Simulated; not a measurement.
# C12H15ClTi: one molecule under many settings

Aim: run C12H15ClTi under a spread of inputs, and see what each costs and gives.

Computed with an electronic-structure code, Gaussian basis. Level: the settings change from run to run.

## 1. The molecule

The geometry comes from an earlier relaxation with PBE0-D4 in a triple-zeta def2 set; it is a stationary point, not always the lowest conformer.

SMILES `C[C@@]12[C@H]3[C@H]4[C@H]5[C@@H]1[TiH]45321678([Cl])[C@@H]2[C@H]1[C@H]6[C@@]7(C)[C@@H]28`, 29 atoms, charge 0, spin multiplicity 1.

Atoms are counted from 1 here; the program's logs count them from 0.

Bond lengths: C1–C2 1.489 Å, C1–H15 1.091 Å, C1–H16 1.094 Å, C1–H17 1.090 Å, C2–C3 1.413 Å, C2–C6 1.409 Å, C2–Ti7 2.389 Å, C3–C4 1.410 Å, C3–Ti7 2.359 Å, C3–H18 1.079 Å, C4–C5 1.411 Å, C4–Ti7 2.344 Å, C4–H19 1.077 Å, C5–C6 1.414 Å, C5–Ti7 2.332 Å, C5–H20 1.078 Å, C6–Ti7 2.352 Å, C6–H21 1.080 Å and more. Angles: C2–C1–H15 111.4°, C2–C1–H16 110.1°, C2–C1–H17 111.0°, H15–C1–H16 107.7°, H15–C1–H17 108.3°, H16–C1–H17 108.2°, C1–C2–C3 126.3°, C1–C2–C6 126.6°, C1–C2–Ti7 123.1°, C3–C2–C6 107.0°, C3–C2–Ti7 71.5°, C6–C2–Ti7 71.3°, C2–C3–C4 109.0°, C2–C3–Ti7 73.8°, C2–C3–H18 125.2°, C4–C3–Ti7 72.0°, C4–C3–H18 125.8°, Ti7–C3–H18 118.0° and more.

## 2. wB97M-V/def2-mTZVP

Options: unrestricted orbitals.

in.yaml reads:

```yaml
crystal:
  periodic: [false, false, false]
  atoms:
    - {symbol: C, position_ang: [-2.877893, 0.661967, 1.550711]}
    - {symbol: C, position_ang: [-1.971586, 1.159536, 0.479344]}
    - {symbol: C, position_ang: [-2.116720, 0.938895, -0.909161]}
    - {symbol: C, position_ang: [-1.080280, 1.609039, -1.590671]}
    - {symbol: C, position_ang: [-0.273483, 2.237812, -0.619238]}
    - {symbol: C, position_ang: [-0.821158, 1.954455, 0.652948]}
    - {symbol: Ti, position_ang: [-0.070852, -0.062792, -0.294756]}
    - {symbol: Cl, position_ang: [-1.390348, -1.955068, -0.214617]}
    - {symbol: C, position_ang: [1.455175, 0.006699, 1.455004]}
    - {symbol: C, position_ang: [2.054110, 0.653244, 0.348160]}
    - {symbol: C, position_ang: [2.245255, -0.305559, -0.663870]}
    - {symbol: C, position_ang: [1.800151, -1.562239, -0.180828]}
    - {symbol: C, position_ang: [1.839471, -2.850822, -0.922296]}
    - {symbol: C, position_ang: [1.323747, -1.358296, 1.127103]}
    - {symbol: H, position_ang: [-2.362449, 0.596712, 2.510543]}
    - {symbol: H, position_ang: [-3.724930, 1.343846, 1.674285]}
    - {symbol: H, position_ang: [-3.269383, -0.325266, 1.303997]}
    - {symbol: H, position_ang: [-2.869297, 0.314033, -1.363928]}
    - {symbol: H, position_ang: [-0.945005, 1.654162, -2.658676]}
    - {symbol: H, position_ang: [0.601135, 2.836020, -0.819094]}
    - {symbol: H, position_ang: [-0.436070, 2.299085, 1.601137]}
    - {symbol: H, position_ang: [0.279003, -0.200920, -1.918810]}
    - {symbol: H, position_ang: [1.187894, 0.462657, 2.395646]}
    - {symbol: H, position_ang: [2.314891, 1.697580, 0.290087]}
    - {symbol: H, position_ang: [2.685034, -0.131015, -1.633559]}
    - {symbol: H, position_ang: [1.011873, -3.495778, -0.625868]}
    - {symbol: H, position_ang: [2.776676, -3.378777, -0.720405]}
    - {symbol: H, position_ang: [1.770883, -2.684617, -1.998469]}
    - {symbol: H, position_ang: [0.864156, -2.114593, 1.745294]}
basis:
  gaussian: {orbitals: def2-mTZVP}
magnetization: {spin_polarized: true, initial_magnetization: 0}
hamiltonian: {xc: {name: wB97M-V}}
output: {forces: true}
```

Launch:

```bash
$ dft run in.yaml --threads 11 --pin off --events-out ev --progress --plain --max-ram 110592MiB --backend cuda --devices 0, --max-vram 75GiB
```

The log of the run:

```text
Functional definition: wB97M-V
  name "wB97M-V"
  cite "Mardirossian & Head-Gordon, J. Chem. Phys. 144, 214110 (2016) doi:10.1063/1.4952647"
  cite "Becke, J. Chem. Phys. 107, 8554 (1997) doi:10.1063/1.475007"
  cite "Vydrov & Van Voorhis, J. Chem. Phys. 133, 244103 (2010) doi:10.1063/1.3521275"
  # Of w^i u^j: cxij and so on, Table III.
  parameter omega = 0.3/bohr
  parameter cx = 0.15
  parameter cx01 = 1.007
  parameter cx10 = 0.259
  parameter css00 = 0.443
  parameter css04 = -1.437
  parameter css10 = -4.535
  parameter css20 = -3.390
  parameter css43 = 4.278
  parameter cos00 = 1.000
  parameter cos10 = 1.358
  parameter cos20 = 2.924
  parameter cos21 = -8.812
  parameter cos60 = -1.390
  parameter cos61 = 9.142
  parameter b = 6.0
  parameter c = 0.01
  gx(w, u) = 1 - cx + cx01*u + cx10*w
  gss(w, u) = css00 + css04*u^4 + css10*w + css20*w^2 + css43*w^4*u^3
  gos(w, u) = cos00 + cos10*w + (cos20 + cos21*u)*w^2 + (cos60 + cos61*u)*w^6
  exchange = spin_sum(e_x_unif_sr(omega)*gx(b97_w, b97_u_x)) + cx*exact_x_sr(omega) + exact_x_lr(omega)
  correlation = spin_sum(e_c_pw_mod_same_spin*gss(b97_w, b97_u_same))
      + integral(e_c_pw_mod_opposite_spin*gos(b97_w_opposite, b97_u_opposite)) + vv10(b, c)
3165 factors; integrals over basis functions are off by at most 1.2e-3 eV
828 factors; integrals over basis functions are off by at most 4.8e-6 eV
mean field evaluation 1: about -48309.5299 eV, gradient 5.7e1 eV
mean field evaluation 2: about -48274.6657 eV, gradient 1.3e2 eV
mean field evaluation 4: about -48324.5847 eV, gradient 1.2e1 eV
mean field evaluation 8: about -48325.4956 eV, gradient 2.7e-1 eV
mean field evaluation 16: about -48325.4961 eV, gradient 8.0e-4 eV
mean field -48325.49611197 eV, -1775.9292259173 hartree, gradient 1.8e-5 eV, S^2 0.000000; 0 other end points of the search recorded, 0 dependent functions left out
the calculation of the forces begins
reference -48325.49618899 eV, -1775.9292287478 hartree; 63, 63 occupied and 265, 265 virtual orbitals, 3165 factors
Total energy: -48325.49618899 eV, -1775.9292287478 hartree
Atom 0 at    -2.877893     0.661967     1.550711 Å, force    -0.183380    -0.059893     0.152486 eV/Å
Atom 1 at    -1.971586     1.159536     0.479344 Å, force     0.086194     0.045758    -0.057500 eV/Å
Atom 2 at    -2.116720     0.938895    -0.909161 Å, force    -0.092845    -0.079099    -0.057890 eV/Å
Atom 3 at    -1.080280     1.609039    -1.590671 Å, force    -0.032801     0.072916    -0.164057 eV/Å
Atom 4 at    -0.273483     2.237812    -0.619238 Å, force     0.129744     0.062226    -0.043476 eV/Å
Atom 5 at    -0.821158     1.954455     0.652948 Å, force    -0.011769     0.069846     0.136070 eV/Å
Atom 6 at    -0.070852    -0.062792    -0.294756 Å, force     0.152211     0.155619    -0.139196 eV/Å
Atom 7 at    -1.390348    -1.955068    -0.214617 Å, force    -0.143482    -0.207799     0.000635 eV/Å
Atom 8 at     1.455175     0.006699     1.455004 Å, force    -0.012818     0.041766     0.160326 eV/Å
Atom 9 at     2.054110     0.653244     0.348160 Å, force     0.044681     0.137778    -0.013552 eV/Å
Atom 10 at     2.245255    -0.305559    -0.663870 Å, force     0.120496     0.030568    -0.100145 eV/Å
Atom 11 at     1.800151    -1.562239    -0.180828 Å, force    -0.067476     0.101448     0.067855 eV/Å
Atom 12 at     1.839471    -2.850822    -0.922296 Å, force     0.030008    -0.217572    -0.100284 eV/Å
Atom 13 at     1.323747    -1.358296     1.127103 Å, force    -0.001932    -0.107147     0.103474 eV/Å
Atom 14 at    -2.362449     0.596712     2.510543 Å, force    -0.010914    -0.008642    -0.024167 eV/Å
Atom 15 at    -3.724930     1.343846     1.674285 Å, force     0.043335    -0.043935     0.000753 eV/Å
Atom 16 at    -3.269383    -0.325266     1.303997 Å, force     0.019025     0.040748     0.017388 eV/Å
Atom 17 at    -2.869297     0.314033    -1.363928 Å, force     0.020097     0.011813     0.013854 eV/Å
Atom 18 at    -0.945005     1.654162    -2.658676 Å, force    -0.009467     0.007043     0.036101 eV/Å
Atom 19 at     0.601135     2.836020    -0.819094 Å, force    -0.028845    -0.007546    -0.001263 eV/Å
Atom 20 at    -0.436070     2.299085     1.601137 Å, force    -0.005368    -0.007719    -0.012480 eV/Å
Atom 21 at     0.279003    -0.200920    -1.918810 Å, force    -0.033050    -0.045451     0.037828 eV/Å
Atom 22 at     1.187894     0.462657     2.395646 Å, force     0.008544    -0.011577    -0.019318 eV/Å
Atom 23 at     2.314891     1.697580     0.290087 Å, force     0.001829    -0.027519     0.006222 eV/Å
Atom 24 at     2.685034    -0.131015    -1.633559 Å, force    -0.003283    -0.006208     0.025812 eV/Å
Atom 25 at     1.011873    -3.495778    -0.625868 Å, force     0.036289     0.025116    -0.020607 eV/Å
Atom 26 at     2.776676    -3.378777    -0.720405 Å, force    -0.052254     0.021396    -0.016578 eV/Å
Atom 27 at     1.770883    -2.684617    -1.998469 Å, force    -0.009880    -0.011776     0.031769 eV/Å
Atom 28 at     0.864156    -2.114593     1.745294 Å, force     0.007110     0.017840    -0.020063 eV/Å
Dipole moment:     0.343370     0.565958     0.200709 e Å
```

Run time: 6 s. Hardware: 1 × H100 with 11 threads of AMD EPYC 7R13, shared host.

Largest force 0.258 eV/Å, dipole 3.32 D, ⟨S²⟩ 0.000.

## 3. wPBEh/ANO-RCC-VTZP

Options: finite nuclei.

in.yaml: that of step 2 with these lines changed.

```diff
@@ -33,5 +33,4 @@
 basis:
-  gaussian: {orbitals: def2-mTZVP}
-magnetization: {spin_polarized: true, initial_magnetization: 0}
-hamiltonian: {xc: {name: wB97M-V}}
+  gaussian: {orbitals: ANO-RCC-VTZP, nuclear_model: gaussian}
+hamiltonian: {xc: {name: wPBEh}}
 output: {forces: true}
```

The command is unchanged.

The log of the run:

```text
Functional definition: wPBEh
  name "wPBEh"
  cite "Heyd, Scuseria & Ernzerhof, J. Chem. Phys. 118, 8207 (2003) doi:10.1063/1.1564060"
  cite "Krukau, Vydrov, Izmaylov & Scuseria, J. Chem. Phys. 125, 224106 (2006) doi:10.1063/1.2404663"
  cite "Heyd & Scuseria, J. Chem. Phys. 120, 7274 (2004) doi:10.1063/1.1668634"
  cite "Ernzerhof & Perdew, J. Chem. Phys. 109, 3313 (1998) doi:10.1063/1.476928"
  cite "Perdew, Burke & Ernzerhof, Phys. Rev. Lett. 77, 3865 (1996) doi:10.1103/PhysRevLett.77.3865"
  parent pbe
  parameter a = 0.25
  parameter omega = 0.11/bohr
  exchange = wpbe_x - a*pbe_x_sr(omega) + a*exact_x_sr(omega)
  correlation = pbe_c
4500 factors; their error is unknown
257 factors; integrals over basis functions are off by at most 5.3e-7 eV
mean field evaluation 1: about -48451.0168 eV, gradient 1.0e2 eV
mean field evaluation 2: about -48388.2061 eV, gradient 2.2e2 eV
mean field evaluation 4: about -48468.6390 eV, gradient 6.2e1 eV
mean field evaluation 8: about -48475.3748 eV, gradient 5.1e-1 eV
mean field evaluation 16: about -48475.4162 eV, gradient 4.8e-2 eV
mean field -48475.41622308 eV, -1781.4386883811 hartree, gradient 1.3e-5 eV, S^2 0.000000; 0 other end points of the search recorded, 0 dependent functions left out
the calculation of the forces begins
reference -48475.41631448 eV, -1781.4386917399 hartree; 63, 63 occupied and 600, 600 virtual orbitals, 4500 factors
Total energy: -48475.41631448 eV, -1781.4386917399 hartree
Relativity: scalar
Atom 0 at    -2.877893     0.661967     1.550711 Å, force    -0.040877    -0.007657     0.038544 eV/Å
Atom 1 at    -1.971586     1.159536     0.479344 Å, force    -0.003711     0.030280    -0.021134 eV/Å
Atom 2 at    -2.116720     0.938895    -0.909161 Å, force    -0.032429     0.001078    -0.016058 eV/Å
Atom 3 at    -1.080280     1.609039    -1.590671 Å, force    -0.020085     0.030857    -0.034657 eV/Å
Atom 4 at    -0.273483     2.237812    -0.619238 Å, force     0.007776     0.045255    -0.017906 eV/Å
Atom 5 at    -0.821158     1.954455     0.652948 Å, force    -0.011164     0.026494     0.022646 eV/Å
Atom 6 at    -0.070852    -0.062792    -0.294756 Å, force    -0.000635    -0.008602    -0.010723 eV/Å
Atom 7 at    -1.390348    -1.955068    -0.214617 Å, force    -0.037678    -0.050663    -0.002457 eV/Å
Atom 8 at     1.455175     0.006699     1.455004 Å, force     0.014764     0.007630     0.043307 eV/Å
Atom 9 at     2.054110     0.653244     0.348160 Å, force     0.040670     0.022752     0.002115 eV/Å
Atom 10 at     2.245255    -0.305559    -0.663870 Å, force     0.045614    -0.004140    -0.007184 eV/Å
Atom 11 at     1.800151    -1.562239    -0.180828 Å, force     0.031461     0.011969     0.026683 eV/Å
Atom 12 at     1.839471    -2.850822    -0.922296 Å, force     0.009573    -0.043737    -0.025334 eV/Å
Atom 13 at     1.323747    -1.358296     1.127103 Å, force     0.003686    -0.030093     0.012737 eV/Å
Atom 14 at    -2.362449     0.596712     2.510543 Å, force    -0.026935     0.002972    -0.029357 eV/Å
Atom 15 at    -3.724930     1.343846     1.674285 Å, force     0.026664    -0.027181     0.000700 eV/Å
Atom 16 at    -3.269383    -0.325266     1.303997 Å, force     0.007002     0.036941     0.014367 eV/Å
Atom 17 at    -2.869297     0.314033    -1.363928 Å, force     0.029624     0.032804     0.020285 eV/Å
Atom 18 at    -0.945005     1.654162    -2.658676 Å, force    -0.007779     0.000250     0.050363 eV/Å
Atom 19 at     0.601135     2.836020    -0.819094 Å, force    -0.045310    -0.018679     0.008113 eV/Å
Atom 20 at    -0.436070     2.299085     1.601137 Å, force    -0.022607    -0.010283    -0.041535 eV/Å
Atom 21 at     0.279003    -0.200920    -1.918810 Å, force    -0.000913    -0.013624    -0.032805 eV/Å
Atom 22 at     1.187894     0.462657     2.395646 Å, force     0.022174    -0.022622    -0.038314 eV/Å
Atom 23 at     2.314891     1.697580     0.290087 Å, force    -0.004433    -0.049620     0.005531 eV/Å
Atom 24 at     2.685034    -0.131015    -1.633559 Å, force    -0.017191    -0.011674     0.045037 eV/Å
Atom 25 at     1.011873    -3.495778    -0.625868 Å, force     0.034552     0.015804    -0.012684 eV/Å
Atom 26 at     2.776676    -3.378777    -0.720405 Å, force    -0.034126     0.013531    -0.011785 eV/Å
Atom 27 at     1.770883    -2.684617    -1.998469 Å, force     0.005383    -0.012722     0.036452 eV/Å
Atom 28 at     0.864156    -2.114593     1.745294 Å, force     0.026930     0.032679    -0.024946 eV/Å
Dipole moment:     0.320728     0.534685     0.214282 e Å
```

Run time: 17 s. Hardware: 1 × H100 with 11 threads of AMD EPYC 7R13, shared host; peak host memory 3.5 GiB.

Largest force 0.063 eV/Å, dipole 3.17 D.

## 4. CAM-B3LYP/cc-pVDZ

Set apart from the defaults: unrestricted orbitals, D4 dispersion, high accuracy.

in.yaml: that of step 3 with these lines changed.

```diff
@@ -33,4 +33,6 @@
 basis:
-  gaussian: {orbitals: ANO-RCC-VTZP, nuclear_model: gaussian}
-hamiltonian: {xc: {name: wPBEh}}
+  gaussian: {orbitals: cc-pVDZ}
+magnetization: {spin_polarized: true, initial_magnetization: 0}
+hamiltonian: {xc: {name: CAM-B3LYP}, dispersion: d4}
+accuracy: high
 output: {forces: true}
```

The command is unchanged.

The log of the run:

```text
Functional definition: CAM-B3LYP
  name "CAM-B3LYP"
  cite "Yanai, Tew & Handy, Chem. Phys. Lett. 393, 51 (2004) doi:10.1016/j.cplett.2004.06.011"
  cite "Iikura, Tsuneda, Yanai & Hirao, J. Chem. Phys. 115, 3540 (2001) doi:10.1063/1.1383587"
  cite "Becke, Phys. Rev. A 38, 3098 (1988) doi:10.1103/PhysRevA.38.3098"
  cite "Lee, Yang & Parr, Phys. Rev. B 37, 785 (1988) doi:10.1103/PhysRevB.37.785"
  cite "Vosko, Wilk & Nusair, Can. J. Phys. 58, 1200 (1980) doi:10.1139/p80-159"
  parameter alpha = 0.19
  parameter beta = 0.46
  parameter omega = 0.33/bohr
  parameter ac = 0.81
  # Exact exchange under (alpha + beta erf(omega r))/r, Becke's under what is left of 1/r.
  exchange = (1 - alpha - beta)*b88_x + beta*b88_x_sr(omega) + alpha*exact_x + beta*exact_x_lr(omega)
  correlation = (1 - ac)*vwn5_c + ac*lyp_c
7628 factors; integrals over basis functions are off by at most 2.7e-8 eV
1134 factors; integrals over basis functions are off by at most 2.3e-9 eV
mean field evaluation 1: about -48311.3955 eV, gradient 4.8e1 eV
mean field evaluation 2: about -48305.4589 eV, gradient 6.7e1 eV
mean field evaluation 4: about -48322.9829 eV, gradient 9.8e0 eV
mean field evaluation 8: about -48323.9207 eV, gradient 8.1e-1 eV
mean field evaluation 16: about -48323.9246 eV, gradient 1.7e-3 eV
mean field evaluation 32: about -48323.9246 eV, gradient 1.1e-7 eV
mean field -48323.92462622 eV, -1775.8714748811 hartree, gradient 3.0e-8 eV, S^2 0.000000; 0 other end points of the search recorded, 0 dependent functions left out
the calculation of the forces begins
reference -48323.92466113 eV, -1775.8714761639 hartree; 63, 63 occupied and 241, 241 virtual orbitals, 7628 factors
Total energy: -48324.87824893 eV, -1775.9065198693 hartree
Atom 0 at    -2.877893     0.661967     1.550711 Å, force     0.010480     0.026305    -0.047935 eV/Å
Atom 1 at    -1.971586     1.159536     0.479344 Å, force     0.006305     0.021805     0.009387 eV/Å
Atom 2 at    -2.116720     0.938895    -0.909161 Å, force     0.036785     0.027011     0.012342 eV/Å
Atom 3 at    -1.080280     1.609039    -1.590671 Å, force    -0.042725     0.043849     0.039516 eV/Å
Atom 4 at    -0.273483     2.237812    -0.619238 Å, force    -0.024956    -0.043551    -0.002821 eV/Å
Atom 5 at    -0.821158     1.954455     0.652948 Å, force    -0.044635    -0.004253    -0.018795 eV/Å
Atom 6 at    -0.070852    -0.062792    -0.294756 Å, force     0.115065     0.078283    -0.220354 eV/Å
Atom 7 at    -1.390348    -1.955068    -0.214617 Å, force    -0.089069    -0.124277     0.000311 eV/Å
Atom 8 at     1.455175     0.006699     1.455004 Å, force     0.010781    -0.023971    -0.027552 eV/Å
Atom 9 at     2.054110     0.653244     0.348160 Å, force    -0.009104    -0.050104     0.001750 eV/Å
Atom 10 at     2.245255    -0.305559    -0.663870 Å, force     0.014559    -0.007002     0.051123 eV/Å
Atom 11 at     1.800151    -1.562239    -0.180828 Å, force     0.001527     0.011755     0.016596 eV/Å
Atom 12 at     1.839471    -2.850822    -0.922296 Å, force     0.018539     0.026969     0.038134 eV/Å
Atom 13 at     1.323747    -1.358296     1.127103 Å, force     0.042212     0.020418     0.002994 eV/Å
Atom 14 at    -2.362449     0.596712     2.510543 Å, force     0.124051    -0.019203     0.243566 eV/Å
Atom 15 at    -3.724930     1.343846     1.674285 Å, force    -0.197103     0.148937     0.040666 eV/Å
Atom 16 at    -3.269383    -0.325266     1.303997 Å, force    -0.098120    -0.234810    -0.048209 eV/Å
Atom 17 at    -2.869297     0.314033    -1.363928 Å, force    -0.208939    -0.152486    -0.127448 eV/Å
Atom 18 at    -0.945005     1.654162    -2.658676 Å, force     0.028561     0.024401    -0.292221 eV/Å
Atom 19 at     0.601135     2.836020    -0.819094 Å, force     0.231232     0.167703    -0.055573 eV/Å
Atom 20 at    -0.436070     2.299085     1.601137 Å, force     0.095700     0.094704     0.251958 eV/Å
Atom 21 at     0.279003    -0.200920    -1.918810 Å, force    -0.056052    -0.018250     0.147046 eV/Å
Atom 22 at     1.187894     0.462657     2.395646 Å, force    -0.069541     0.122303     0.256593 eV/Å
Atom 23 at     2.314891     1.697580     0.290087 Å, force     0.077845     0.278735    -0.015607 eV/Å
Atom 24 at     2.685034    -0.131015    -1.633559 Å, force     0.131165     0.044845    -0.256323 eV/Å
Atom 25 at     1.011873    -3.495778    -0.625868 Å, force    -0.191365    -0.159985     0.059835 eV/Å
Atom 26 at     2.776676    -3.378777    -0.720405 Å, force     0.212198    -0.128759     0.036424 eV/Å
Atom 27 at     1.770883    -2.684617    -1.998469 Å, force    -0.018661     0.029813    -0.267312 eV/Å
Atom 28 at     0.864156    -2.114593     1.745294 Å, force    -0.106736    -0.201183     0.171910 eV/Å
Dipole moment:     0.341221     0.563972     0.223975 e Å
```

Wall time 13 s (1 × H100 with 11 threads of AMD EPYC 7R13, shared host).

Largest force 0.295 eV/Å, dipole 3.34 D, ⟨S²⟩ 0.000.

## 5. revPBE0/pcseg-2

Options: the search for lower states set to full.

in.yaml: that of step 4 with these lines changed.

```diff
@@ -33,6 +33,4 @@
 basis:
-  gaussian: {orbitals: cc-pVDZ}
-magnetization: {spin_polarized: true, initial_magnetization: 0}
-hamiltonian: {xc: {name: CAM-B3LYP}, dispersion: d4}
-accuracy: high
-output: {forces: true}
+  gaussian: {orbitals: pcseg-2}
+hamiltonian: {xc: {name: revPBE0}}
+scf: {lower_state_search: full}
```

Launched as before.

The log of the run:

```text
Functional definition: revPBE0
  name "revPBE0"
  cite "Zhang & Yang, Phys. Rev. Lett. 80, 890 (1998) doi:10.1103/PhysRevLett.80.890"
  cite "Adamo & Barone, J. Chem. Phys. 110, 6158 (1999) doi:10.1063/1.478522"
  cite "Perdew, Burke & Ernzerhof, Phys. Rev. Lett. 77, 3865 (1996) doi:10.1103/PhysRevLett.77.3865"
  parameter a = 0.25
  parameter kappa = 1.245
  parameter beta = 0.06672455060314922
  exchange = (1 - a)*pbe_x(kappa = kappa, mu = beta*pi^2/3) + a*exact_x
  correlation = pbe_c(beta = beta)
3496 factors; their error is unknown
mean field evaluation 1: about -48299.2101 eV, gradient 1.0e2 eV
mean field evaluation 2: about -48245.5201 eV, gradient 2.0e2 eV
mean field evaluation 4: about -48319.5579 eV, gradient 5.2e1 eV
mean field evaluation 8: about -48324.4340 eV, gradient 2.8e-1 eV
mean field evaluation 16: about -48324.5307 eV, gradient 1.4e-2 eV
mean field evaluation 32: about -48287.3609 eV, gradient 1.2e2 eV
mean field evaluation 64: about -47995.2324 eV, gradient 3.3e2 eV
mean field -48324.53072892 eV, -1775.8937487443 hartree, gradient 3.1e-5 eV, S^2 0.000000; 3 other end points of the search recorded, 0 dependent functions left out
reference -48324.53080123 eV, -1775.8937514019 hartree; 63, 63 occupied and 597, 597 virtual orbitals, 3496 factors
Total energy: -48324.53080123 eV, -1775.8937514019 hartree
```

Run time: 5.5 s. Hardware: 1 × H100 with 11 threads of AMD EPYC 7R13, shared host.

## 6. RPA/def2-TZVP

Options: multiplicity 3, high accuracy.

in.yaml: that of step 5 with these lines changed.

```diff
@@ -33,4 +33,6 @@
 basis:
-  gaussian: {orbitals: pcseg-2}
-hamiltonian: {xc: {name: revPBE0}}
-scf: {lower_state_search: full}
+  gaussian: {orbitals: def2-TZVP}
+magnetization: {spin_polarized: true, initial_magnetization: 2}
+hamiltonian: {xc: {name: HF}}
+correlation: {method: rpa}
+accuracy: high
```

The command is unchanged.

The log of the run:

```text
Functional definition: HF
  name "HF"
  cite "Fock, Z. Phys. 61, 126 (1930) doi:10.1007/BF01340294"
  parent pbe
  exchange = exact_x
  correlation = 0
10284 factors; integrals over basis functions are off by at most 1.7e-7 eV
mean field evaluation 1: about -48182.6127 eV, gradient 4.7e1 eV
mean field evaluation 2: about -48182.6232 eV, gradient 4.7e1 eV
mean field evaluation 4: about -48195.3856 eV, gradient 1.3e1 eV
mean field evaluation 8: about -48197.2460 eV, gradient 1.1e0 eV
mean field evaluation 16: about -48197.4203 eV, gradient 6.6e-2 eV
mean field evaluation 32: about -48196.2782 eV, gradient 5.0e0 eV
mean field evaluation 64: about -48197.0091 eV, gradient 6.6e-2 eV
mean field evaluation 96: about -48197.0084 eV, gradient 6.7e-2 eV
mean field -48197.42042779 eV, -1771.2225313364 hartree, gradient 2.9e-8 eV, S^2 2.033383; 10 other end points of the search recorded, 0 dependent functions left out
22 core orbitals not correlated: weight in the atoms' cores, before any rotation towards them, 1.000 or more for the frozen orbitals, at most 0.000 for the correlated occupied ones
reference -48197.42042779 eV, -1771.2225313364 hartree; 42, 40 occupied and 480, 482 virtual orbitals, 10284 factors
Total energy: -48274.75949378 eV, -1774.0646895893 hartree
```

Wall time 40 s (1 × H100 with 11 threads of AMD EPYC 7R13, shared host); peak host memory 11 GiB.

⟨S²⟩ 2.033.

[end of part 1 of 2]
